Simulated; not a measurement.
# SiRu2: a trial structure relaxed, part 2 of 4

Where does SiRu2 go from the start given, structure listed in a database for this formula (Pnma, No. 62)?

DFT PBE, scalar-relativistic, plane waves, PAW. The steps go on from the part before.

## (3) Rough relaxation on the coarse mesh

input.yaml reads:

```yaml
crystal:
  lattice:
    - [5.27355362, 0.0, 0.0]
    - [0.0, 4.01013555, 0.0]
    - [0.0, 0.0, 7.3977621]
  atoms:
    - { symbol: Si, position: [0.2996397, 0.25, 0.90225402] }
    - { symbol: Si, position: [0.7003603, 0.75, 0.09774598] }
    - { symbol: Si, position: [0.7996397, 0.25, 0.59774598] }
    - { symbol: Si, position: [0.2003603, 0.75, 0.40225402] }
    - { symbol: Ru, position: [0.51386223, 0.75, 0.78778136] }
    - { symbol: Ru, position: [0.48613777, 0.25, 0.21221864] }
    - { symbol: Ru, position: [0.01386223, 0.75, 0.71221864] }
    - { symbol: Ru, position: [0.98613777, 0.25, 0.28778136] }
    - { symbol: Ru, position: [0.83350832, 0.25, 0.93467162] }
    - { symbol: Ru, position: [0.16649168, 0.75, 0.06532838] }
    - { symbol: Ru, position: [0.33350832, 0.25, 0.56532838] }
    - { symbol: Ru, position: [0.66649168, 0.75, 0.43467162] }
basis:
  ecutwfc: 420
kpoints:
  mp_grid: { grid: [4, 4, 4] }
hamiltonian:
  xc: pbe
scf:
  occupations: { method: gaussian, width: 0.1 }
  lower_state_search: "off"
output:
  forces: true
  stress: true
  eigenvalues: true
relax:
  adjacent_minimum: "off"
  f_tol: 0.04
  max_steps: 70
  cell: { stress_tol: 0.4 }
```

Command:

```sh
dft run input.yaml --threads 1 --pin off --max-ram 2560MiB --backend cpu --events-out ev --progress --plain --runs-dir out
```

Output:

```text
Warning: RAYON_NUM_THREADS=1 ignored (pool sized by the plan → 1); use --threads N
Engine: dft, x86_64-unknown-linux-gnu
Pseudopotentials: kind: paw
Pseudopotential: Si, paw, valence charge 4, recommended cutoff 420 eV (normal), Si.paw
Pseudopotential: Ru, paw, valence charge 16, recommended cutoff 420 eV (normal), Ru.paw
Functional definition: PBE
  parameter kappa = 0.804
  parameter beta = 0.06672455060314922
  exchange = pbe_x(kappa = kappa, mu = beta*pi^2/3)
  correlation = pbe_c(beta = beta)
Crystal: 12 atoms, lattice volume = 156.445 Å³
Basis set: ecut = 420 eV, 3073 PW (Γ), exchange–correlation on 72×54×100 points (8 copies of the dense FFT grid, shifted against one another)
Bands: 87, of which v1, the nominal top of the filled ones, is band 72 counted from 1 (71 counted from 0)
Symmetry: 8 space group operations
Space group: Pnma (ITA 62), of the structure as read, at distance tolerance 5.4e-5 Å
k-points: 27 of 64
Non-local potential: Si, projectors of the file, l = 0: 2, l = 1: 2, l = 2: 2
Non-local potential: Ru, projectors of the file, l = 0: 3, l = 1: 2, l = 2: 2, l = 3: 1
PAW form: soft (Blöchl's): semilocal exchange-correlation on the pseudo side does not see the compensation charge
PAW one-centre angular grid: Si, 110 points (default); XC on 64 Gauss nodes
PAW one-centre angular grid: Ru, 590 points (default); XC on 64 Gauss nodes
Initial density: superposition of atomic densities (neutral atoms: chi_scale 0, normalization atom), corrected by the library's trained network
Initial wavefunctions: pseudopotential atomic-orbital guess
Functional: x = pbe(κ = 0.804, μ = 0.2195149727645171), c = pbe(β = 0.06672455060314922)
SCF iter   1: F=—  HF=-49577.372322 eV  |F-HF|=—  |Δ(HF+E_count)|=         —  Δρ=1.07e-2  dr2=6.25e-2  ethr=1.77e-3  ⟨swp⟩=5.3  Hψ=8343  notcnv=0  defer=26
preconditioner: auto → Kerker (q_TF=auto, 2.691 Å⁻¹)  [metal: Δε(μ)=0.024 eV  Ē_g=6.033 eV  σ=0.100 eV  W_gap=0.13  n_scr=52 (ndim 8)  ℏωp=26.6 eV  f_vac=0.000  D(μ)=9.90/eV (n_scr^D=102)]
SCF iter   2: F=—  HF=-49577.368403 eV  |F-HF|=—  |Δ(HF+E_count)|=   3.92e-3  Δρ=5.52e-3  dr2=1.73e-2  ethr=4.34e-5  ⟨swp⟩=1.3  Hψ=2738  notcnv=0  defer=30
SCF iter   3: F=—  HF=-49577.368453 eV  |F-HF|=—  |Δ(HF+E_count)|=   4.94e-5  Δρ=7.50e-4  dr2=3.81e-4  ethr=1.20e-5  ⟨swp⟩=2.6  Hψ=3835  notcnv=0  defer=30
SCF iter   4: F=—  HF=-49577.368498 eV  |F-HF|=—  |Δ(HF+E_count)|=   4.53e-5  Δρ=1.11e-4  dr2=1.12e-5  ethr=2.65e-7  ⟨swp⟩=2.3  Hψ=4102  notcnv=0  defer=30
SCF iter   5: F=—  HF=-49577.368448 eV  |F-HF|=—  |Δ(HF+E_count)|=   5.02e-5  Δρ=3.39e-5  dr2=1.16e-6  ethr=7.77e-9  ⟨swp⟩=2.4  Hψ=3821  notcnv=0  defer=30
SCF iter   6: F=-49577.368448 eV  HF=-49577.368448 eV  |F-HF|=1.57e-8  |Δ(HF+E_count)|=   4.48e-8  Δρ=6.89e-6  dr2=4.65e-8  ethr=6.94e-11  ⟨swp⟩=8.1  Hψ=10899  notcnv=0
SCF 1 converged in 6 iterations: F = -49577.368448 eV  dr2 = 4.65e-8
relax step   1: F+E_penalty+E_count = -49577.36844762 eV  Δ(F+E_penalty+E_count) = +0.000e0 eV  max|allowed force component| = 9.491e-2 eV/Å  Δτ_max = 0.0000 Å  P = +4.607 GPa  Ω = 156.445 Å³  (6 SCF iters, dr2 threshold 1.00e-7 eV, accepted)
Crystal: 12 atoms, lattice volume = 160.449 Å³
Basis set: ecut = 420 eV, 3145 PW (Γ), exchange–correlation on 72×54×100 points (8 copies of the dense FFT grid, shifted against one another)
Initial density: handed on by an earlier stage of this run
Initial wavefunctions: those handed on with the density
iter 1 solved again at ethr=1.36e-5 eV; its pass at ethr=3.10e-3 eV (dr2=1.96e-2 eV) is discarded
SCF iter   1: F=—  HF=-49577.400383 eV  |F-HF|=—  |Δ(HF+E_count)|=         —  Δρ=3.25e-3  dr2=2.15e-2  ethr=1.36e-5  ⟨swp⟩=2.0  Hψ=9820  notcnv=0
preconditioner: auto → Kerker (q_TF=auto, 2.680 Å⁻¹)  [metal: Δε(μ)=0.017 eV  Ē_g=5.852 eV  σ=0.100 eV  W_gap=0.10  n_scr=52 (ndim 8)  ℏωp=26.2 eV  f_vac=0.000  D(μ)=10.95/eV (n_scr^D=116)]
SCF iter   2: F=—  HF=-49577.396650 eV  |F-HF|=—  |Δ(HF+E_count)|=   3.73e-3  Δρ=1.71e-3  dr2=5.76e-3  ethr=1.36e-5  ⟨swp⟩=1.1  Hψ=2385  notcnv=0
SCF iter   3: F=—  HF=-49577.395536 eV  |F-HF|=—  |Δ(HF+E_count)|=   1.11e-3  Δρ=2.85e-4  dr2=8.86e-5  ethr=4.00e-6  ⟨swp⟩=2.1  Hψ=3391  notcnv=0
SCF iter   4: F=—  HF=-49577.395520 eV  |F-HF|=—  |Δ(HF+E_count)|=   1.53e-5  Δρ=5.96e-5  dr2=7.34e-6  ethr=6.15e-8  ⟨swp⟩=2.3  Hψ=4204  notcnv=0
iter 5 did not close the SCF: its close was put off for the readings that it lacked (scf_convergence_deferred on its scf_iter line)
SCF iter   5: F=-49577.395519 eV  HF=-49577.395519 eV  |F-HF|=1.04e-7  |Δ(HF+E_count)|=   1.14e-6  Δρ=1.30e-5  dr2=2.16e-7  ethr=5.10e-9  ⟨swp⟩=2.1  Hψ=3423  notcnv=0
SCF iter   6: F=-49577.395519 eV  HF=-49577.395519 eV  |F-HF|=1.40e-9  |Δ(HF+E_count)|=   3.56e-8  Δρ=2.08e-6  dr2=5.07e-9  ethr=1.50e-10  ⟨swp⟩=1.3  Hψ=7021  notcnv=0
SCF 2 converged in 6 iterations: F = -49577.395519 eV  dr2 = 5.07e-9
relax step   2: F+E_penalty+E_count = -49577.39551914 eV  Δ(F+E_penalty+E_count) = -2.707e-2 eV  max|allowed force component| = 1.562e-1 eV/Å  Δτ_max = 0.0108 Å  P = -2.025 GPa  Ω = 160.449 Å³  energy of the carried Pulay correction = -1.563e-3 eV  (6 SCF iters, dr2 threshold 1.20e-6 eV, accepted)
Crystal: 12 atoms, lattice volume = 159.165 Å³
Basis set: ecut = 420 eV, 3105 PW (Γ), exchange–correlation on 72×54×100 points (8 copies of the dense FFT grid, shifted against one another)
iter 1 solved again at ethr=1.51e-6 eV; its pass at ethr=3.10e-3 eV (dr2=2.17e-3 eV) is discarded
SCF iter   1: F=—  HF=-49577.408419 eV  |F-HF|=—  |Δ(HF+E_count)|=         —  Δρ=1.47e-3  dr2=2.21e-3  ethr=1.51e-6  ⟨swp⟩=2.0  Hψ=9522  notcnv=0
preconditioner: auto → Kerker (q_TF=auto, 2.683 Å⁻¹)  [metal: Δε(μ)=0.035 eV  Ē_g=5.910 eV  σ=0.100 eV  W_gap=0.19  n_scr=52 (ndim 8)  ℏωp=26.3 eV  f_vac=0.000  D(μ)=10.43/eV (n_scr^D=112)]
SCF iter   2: F=—  HF=-49577.408076 eV  |F-HF|=—  |Δ(HF+E_count)|=   3.43e-4  Δρ=7.92e-4  dr2=5.77e-4  ethr=1.51e-6  ⟨swp⟩=1.0  Hψ=2349  notcnv=0
SCF iter   3: F=—  HF=-49577.407950 eV  |F-HF|=—  |Δ(HF+E_count)|=   1.26e-4  Δρ=1.11e-4  dr2=1.28e-5  ethr=4.01e-7  ⟨swp⟩=2.0  Hψ=3223  notcnv=0
iter 4 did not close the SCF: its close was put off for the readings that it lacked (scf_convergence_deferred on its scf_iter line)
SCF iter   4: F=-49577.407948 eV  HF=-49577.407948 eV  |F-HF|=2.05e-7  |Δ(HF+E_count)|=   1.79e-6  Δρ=1.98e-5  dr2=4.97e-7  ethr=8.92e-9  ⟨swp⟩=2.0  Hψ=3308  notcnv=0
iter 5 did not close the SCF: its close was put off for the readings that it lacked (scf_convergence_deferred on its scf_iter line)
SCF iter   5: F=-49577.407948 eV  HF=-49577.407948 eV  |F-HF|=1.50e-8  |Δ(HF+E_count)|=   5.61e-8  Δρ=4.52e-6  dr2=2.99e-8  ethr=3.45e-10  ⟨swp⟩=2.0  Hψ=4255  notcnv=0
SCF iter   6: F=-49577.407948 eV  HF=-49577.407948 eV  |F-HF|=6.11e-10  |Δ(HF+E_count)|=   5.86e-9  Δρ=1.02e-6  dr2=1.41e-9  ethr=2.08e-11  ⟨swp⟩=1.0  Hψ=5901  notcnv=0
SCF 3 converged in 6 iterations: F = -49577.407948 eV  dr2 = 1.41e-9
relax step   3: F+E_penalty+E_count = -49577.40794833 eV  Δ(F+E_penalty+E_count) = -1.243e-2 eV  max|allowed force component| = 3.606e-2 eV/Å  Δτ_max = 0.0094 Å  P = -0.084 GPa  Ω = 159.165 Å³  energy of the carried Pulay correction = -1.066e-3 eV  (6 SCF iters, dr2 threshold 1.20e-6 eV, accepted)
Initial wavefunctions: pseudopotential atomic-orbital guess (no wavefunctions were taken with the density)
iter 1 solved again at ethr=1.17e-7 eV; its pass at ethr=3.10e-3 eV (dr2=1.68e-4 eV) is discarded
SCF iter   1: F=—  HF=-49577.409011 eV  |F-HF|=—  |Δ(HF+E_count)|=         —  Δρ=4.82e-5  dr2=5.02e-7  ethr=1.17e-7  ⟨swp⟩=3.0  Hψ=14927  notcnv=0
preconditioner: auto → Kerker (q_TF=auto, 2.683 Å⁻¹)  [metal: Δε(μ)=0.034 eV  Ē_g=5.909 eV  σ=0.100 eV  W_gap=0.19  n_scr=52 (ndim 8)  ℏωp=26.3 eV  f_vac=0.000  D(μ)=10.48/eV (n_scr^D=112)]
SCF iter   2: F=—  HF=-49577.408996 eV  |F-HF|=—  |Δ(HF+E_count)|=   1.46e-5  Δρ=2.49e-5  dr2=1.25e-7  ethr=3.49e-10  ⟨swp⟩=2.2  Hψ=4350  notcnv=0
iter 3 did not close the SCF: its close was put off for the readings that it lacked (scf_convergence_deferred on its scf_iter line)
SCF iter   3: F=-49577.408997 eV  HF=-49577.408997 eV  |F-HF|=5.82e-10  |Δ(HF+E_count)|=   3.79e-7  Δρ=2.18e-6  dr2=2.16e-9  ethr=8.65e-11  ⟨swp⟩=2.3  Hψ=4274  notcnv=0
iter 4 did not close the SCF: its close was put off for the readings that it lacked (scf_convergence_deferred on its scf_iter line)
SCF iter   4: F=-49577.408997 eV  HF=-49577.408997 eV  |F-HF|=4.37e-11  |Δ(HF+E_count)|=   1.38e-9  Δρ=3.90e-7  dr2=8.08e-11  ethr=1.50e-12  ⟨swp⟩=2.0  Hψ=3146  notcnv=0
iter 5 did not close the SCF: its close was put off for the readings that it lacked (scf_convergence_deferred on its scf_iter line)
SCF iter   5: F=-49577.408997 eV  HF=-49577.408997 eV  |F-HF|=0.00e0  |Δ(HF+E_count)|=  5.82e-11  Δρ=1.10e-7  dr2=9.98e-12  ethr=1.00e-12  ⟨swp⟩=1.0  Hψ=2349  notcnv=0
iter 6 did not close the SCF: its close was put off for the readings that it lacked (scf_convergence_deferred on its scf_iter line)
SCF iter   6: F=-49577.408997 eV  HF=-49577.408997 eV  |F-HF|=0.00e0  |Δ(HF+E_count)|=    0.00e0  Δρ=1.77e-8  dr2=3.38e-13  ethr=1.00e-12  ⟨swp⟩=1.0  Hψ=2349  notcnv=0
SCF iter   7: F=-49577.408997 eV  HF=-49577.408997 eV  |F-HF|=0.00e0  |Δ(HF+E_count)|=    0.00e0  Δρ=6.32e-9  dr2=6.38e-14  ethr=1.00e-12  ⟨swp⟩=1.6  Hψ=4859  notcnv=0
SCF 4 converged in 7 iterations: F = -49577.408997 eV  dr2 = 6.38e-14
relax step   4: F+E_penalty+E_count = -49577.40899686 eV  Δ(F+E_penalty+E_count) = -1.049e-3 eV  max|allowed force component| = 3.609e-2 eV/Å  Δτ_max = 0.0000 Å  P = -0.090 GPa  Ω = 159.165 Å³  stress off target by 2.88e-1 GPa  SCF on the basis re-selected at this cell (its energy is not comparable with the rows above)  (7 SCF iters)
basis re-selected at this cell: Δ(F+E_penalty+E_count) = -1.049e-3 eV, ΔP = -0.005 GPa vs the last step (what re-selecting the basis moved, of the pressure what is left beyond the Pulay correction that the steps carried, after the strain that the cell walked since its last selection, with what the two solves' SCF thresholds leave and, on support functions, any second-order correction that the steps lacked; it is no measure of the basis error at this ecutwfc). This SCF's stress stands 2.88e-1 GPa from its target on what of the cell is left free (relax.cell.stress_tol is 4.00e-1 GPa) and its largest allowed force component is 3.61e-2 eV/Å (relax.f_tol is 4.00e-2 eV/Å): within both
SCF converged after 7 iterations
Free energy (F): -49577.408997 eV
Harris-Foulkes:  -49577.408997 eV  (|F-HF|=0.00e0)
Internal energy: -49577.356603 eV  (E = F + TS)
E sigma→0 (E₀):  -49577.382800 eV
Entropy (-TS):   -0.052394 eV (-4.366 meV/atom)
Fermi energy:    19.629455 eV
--- Per-component energies (eV) ---
  E_band       = -652.151544
  E_kinetic    = 4303.772620
  E_local      = -12493.253495  (includes V_loc(G=0)·N_el)
  E_nonlocal   = 2850.277846
  E_hartree    = 4294.737731
  E_xc         = -1754.776534
  E_vxc        = -2113.937419  (∫ρ·V_xc dr)
  E_paw        = -29740.693603  (= ΣΔE_a)
  E_vpaw       = -1788.485212  (= ΣTr[D̂ρ^β])
  E_aug_tail   = -0.001322  (compensation charges beyond the density's cutoff)
  E_ewald      = -17037.419847
  E_smearing   = -0.052394  (= −TS)
  E_closure    = 0.000000  (closes the sum)
  Σ components = -49577.408997   (vs F -49577.408997, Δ=0.00e0)
--- Forces (eV/Å), atoms counted from 1 ---
  atom   1  Si    -0.00613986    -0.00000000    -0.00169978
  atom   2  Si     0.00613986     0.00000000     0.00169978
  atom   3  Si    -0.00613986     0.00000000     0.00169978
  atom   4  Si     0.00613986    -0.00000000    -0.00169978
  atom   5  Ru     0.01274567    -0.00000000    -0.03211973
  atom   6  Ru    -0.01274567     0.00000000     0.03211973
  atom   7  Ru     0.01274567    -0.00000000     0.03211973
  atom   8  Ru    -0.01274567     0.00000000    -0.03211973
  atom   9  Ru    -0.01788440    -0.00000000     0.03609166
  atom  10  Ru     0.01788440    -0.00000000    -0.03609166
  atom  11  Ru    -0.01788440    -0.00000000    -0.03609166
  atom  12  Ru     0.01788440     0.00000000     0.03609166
  max |Σ_I F_I| component: 1.17e-17 eV/Å
--- Stress (GPa, compression-positive) ---
       -0.137009      -0.000000       0.000000
       -0.000000      -0.287991       0.000000
        0.000000       0.000000       0.155194
  P = ⅓ Tr σ = -0.0899 GPa (-0.899 kbar)
--- Band table (eV; the first three rows and the last of 27) ---
  k-point 0: bands = ["-52.9103", "-52.8593", "-52.8550", "-52.8268", "-52.8225", "-52.8032", "-52.8022", "-52.8006", "-23.2826", "-23.2154", "-23.1328", "-23.0830", "-23.0399", "-23.0332", "-22.9586", "-22.9546", "-22.9273", "-22.9137", "-22.8945", "-22.8844", "-22.8040", "-22.7960", "-22.7699", "-22.7674", "-22.7428", "-22.7284", "-22.7211", "-22.6853", "-22.6838", "-22.6516", "-22.6441", "-22.6297", "8.5162", "10.4478", "10.5351", "11.5740", "13.4270", "13.9896", "14.0241", "14.1077", "14.5382", "14.8022", "14.8620", "15.0622", "15.0774", "15.1415", "15.2012", "15.2904", "15.8214", "15.8840", "16.0264", "16.4810", "16.6011", "16.7853", "17.1442", "17.5555", "17.5829", "17.5934", "17.8973", "17.9095", "18.3487", "18.3805", "18.4586", "18.6310", "18.6638", "18.8321", "18.9529", "19.0779", "19.1712", "19.3359", "19.3673", "19.4681", "19.8187", "20.0567", "20.3692", "20.5487", "20.5922", "20.8731", "21.7363", "22.0839", "22.2568", "23.0930", "23.6488", "23.7087", "24.7215", "24.8337", "24.8339"]
  k-point 1: bands = ["-52.9062", "-52.8773", "-52.8383", "-52.8270", "-52.8213", "-52.8047", "-52.8030", "-52.8020", "-23.2744", "-23.2272", "-23.1294", "-23.0677", "-23.0634", "-23.0297", "-22.9628", "-22.9571", "-22.9423", "-22.9313", "-22.8566", "-22.8505", "-22.8104", "-22.8064", "-22.7764", "-22.7466", "-22.7464", "-22.7412", "-22.7274", "-22.6928", "-22.6765", "-22.6492", "-22.6467", "-22.6319", "8.6919", "9.8559", "10.9186", "11.4678", "13.6465", "14.1073", "14.1733", "14.2008", "14.4218", "14.6499", "14.7808", "14.9708", "15.2081", "15.2109", "15.2635", "15.3241", "15.8260", "15.8388", "15.8603", "15.9401", "16.8591", "16.9727", "16.9915", "17.1650", "17.5400", "17.6385", "17.9546", "18.0741", "18.2394", "18.3272", "18.5390", "18.6526", "18.6535", "18.9478", "19.1227", "19.1968", "19.2885", "19.3166", "19.3832", "19.7641", "19.8602", "19.8970", "20.3716", "20.6142", "20.6353", "21.2734", "21.4459", "21.9572", "22.5477", "22.8129", "23.4175", "23.7042", "23.8898", "24.4919", "25.4538"]
  k-point 2: bands = ["-52.8945", "-52.8945", "-52.8287", "-52.8287", "-52.8141", "-52.8141", "-52.8026", "-52.8026", "-23.2525", "-23.2525", "-23.1089", "-23.1089", "-23.0168", "-23.0168", "-23.0005", "-23.0005", "-22.9243", "-22.9243", "-22.8192", "-22.8192", "-22.8055", "-22.8055", "-22.7946", "-22.7946", "-22.7363", "-22.7363", "-22.7127", "-22.7127", "-22.6627", "-22.6627", "-22.6381", "-22.6381", "9.1810", "9.1810", "11.2226", "11.2226", "13.9841", "13.9841", "14.3670", "14.3670", "14.5601", "14.5601", "14.6966", "14.6966", "15.2795", "15.2795", "15.2856", "15.2856", "15.7245", "15.7245", "15.8426", "15.8426", "16.8391", "16.8391", "16.8926", "16.8926", "17.5569", "17.5569", "18.1319", "18.1319", "18.3907", "18.3907", "18.5048", "18.5048", "19.0961", "19.0961", "19.1317", "19.1317", "19.2379", "19.2379", "19.5502", "19.5502", "20.3438", "20.3438", "20.5300", "20.5300", "20.6345", "20.6345", "21.7757", "21.7757", "22.5454", "22.5454", "23.5316", "23.5316", "23.8286", "23.8286", "25.6382"]
  k-point 26: bands = ["-52.8512", "-52.8512", "-52.8512", "-52.8512", "-52.8186", "-52.8186", "-52.8186", "-52.8186", "-23.1330", "-23.1330", "-23.1330", "-23.1330", "-23.0382", "-23.0382", "-23.0382", "-23.0382", "-22.9326", "-22.9326", "-22.9326", "-22.9326", "-22.7539", "-22.7539", "-22.7539", "-22.7539", "-22.7158", "-22.7158", "-22.7158", "-22.7158", "-22.6761", "-22.6761", "-22.6761", "-22.6761", "11.0397", "11.0397", "11.0397", "11.0397", "13.4134", "13.4134", "13.4134", "13.4134", "15.2697", "15.2697", "15.2697", "15.2697", "15.7723", "15.7723", "15.7723", "15.7723", "16.3181", "16.3181", "16.3181", "16.3181", "16.5702", "16.5702", "16.5702", "16.5702", "17.2267", "17.2267", "17.2267", "17.2267", "18.0924", "18.0924", "18.0924", "18.0924", "18.5145", "18.5145", "18.5145", "18.5145", "19.0111", "19.0111", "19.0111", "19.0111", "19.5798", "19.5798", "19.5798", "19.5798", "21.1546", "21.1546", "21.1546", "21.1546", "22.9083", "22.9083", "22.9083", "22.9083", "24.5546", "24.5546", "24.5546"]
--- Relaxed structure (3 steps of the walk, 3 accepted, 1 SCFs on fresh bases) ---
  F+E_penalty+E_count = -49577.40899686 eV   max|allowed force component| = 3.609e-2 eV/Å   (the final SCF, on the basis selected at the relaxed cell)
  cell:  # Å, volume = 159.1651 Å³
    - [5.303995537787061, 0.0, 0.0]
    - [0.0, 4.028225469689551, 0.0]
    - [0.0, 0.0, 7.449566002965333]
  atoms:
    - { symbol: Si, position: [0.29906454130244003, 0.25000000000000006, 0.9019507217978757] }
    - { symbol: Si, position: [0.7009354586975601, 0.75, 0.09804927820212449] }
    - { symbol: Si, position: [0.7990645413024401, 0.25000000000000006, 0.5980492782021245] }
    - { symbol: Si, position: [0.20093545869756002, 0.75, 0.40195072179787555] }
    - { symbol: Ru, position: [0.5139521178119468, 0.75, 0.7880104277003209] }
    - { symbol: Ru, position: [0.4860478821880532, 0.25000000000000006, 0.2119895722996791] }
    - { symbol: Ru, position: [0.013952117811946836, 0.75, 0.7119895722996792] }
    - { symbol: Ru, position: [0.9860478821880533, 0.25000000000000006, 0.2880104277003209] }
    - { symbol: Ru, position: [0.8329567564891639, 0.25000000000000006, 0.93561460826699] }
    - { symbol: Ru, position: [0.1670432435108362, 0.75, 0.06438539173301001] }
    - { symbol: Ru, position: [0.3329567564891639, 0.25000000000000006, 0.5643853917330101] }
    - { symbol: Ru, position: [0.6670432435108362, 0.75, 0.43561460826699] }
```

Run time: 46 s. Hardware: 1 thread of Intel Xeon 6975P-C (Granite Rapids), shared host; peak memory 0.63 GiB.

Step by step:

```
step  E - E(step 1) (eV/cell)  largest force component (eV/Å)  pressure (GPa)  volume (Å³)
   1                   0.0000                          0.0949            4.61       156.45
   2                  -0.0271                          0.1562           -2.03       160.45
   3                  -0.0395                          0.0361           -0.08       159.17
   4                  -0.0405                          0.0361           -0.09       159.17
```

Step 1 is the start. Step 4 repeats the geometry before it on a plane-wave basis chosen anew for that cell, so its energy need not be comparable with the rows above.

|  | before | after | change |
| --- | --- | --- | --- |
| a (Å) | 5.274 | 5.304 | +0.6 % |
| b (Å) | 4.010 | 4.028 | +0.5 % |
| c (Å) | 7.398 | 7.450 | +0.7 % |
| volume (Å³/atom) | 13.04 | 13.26 | +1.7 % |
| shortest distance (Å) | 2.443 | 2.452 | +0.4 % |
| space group (0.01 Å) | Pnma | Pnma | same |

The run keeps the 8 symmetry operations of the start, so it could not have lowered the symmetry.

(Part 2 of 4 ends here.)
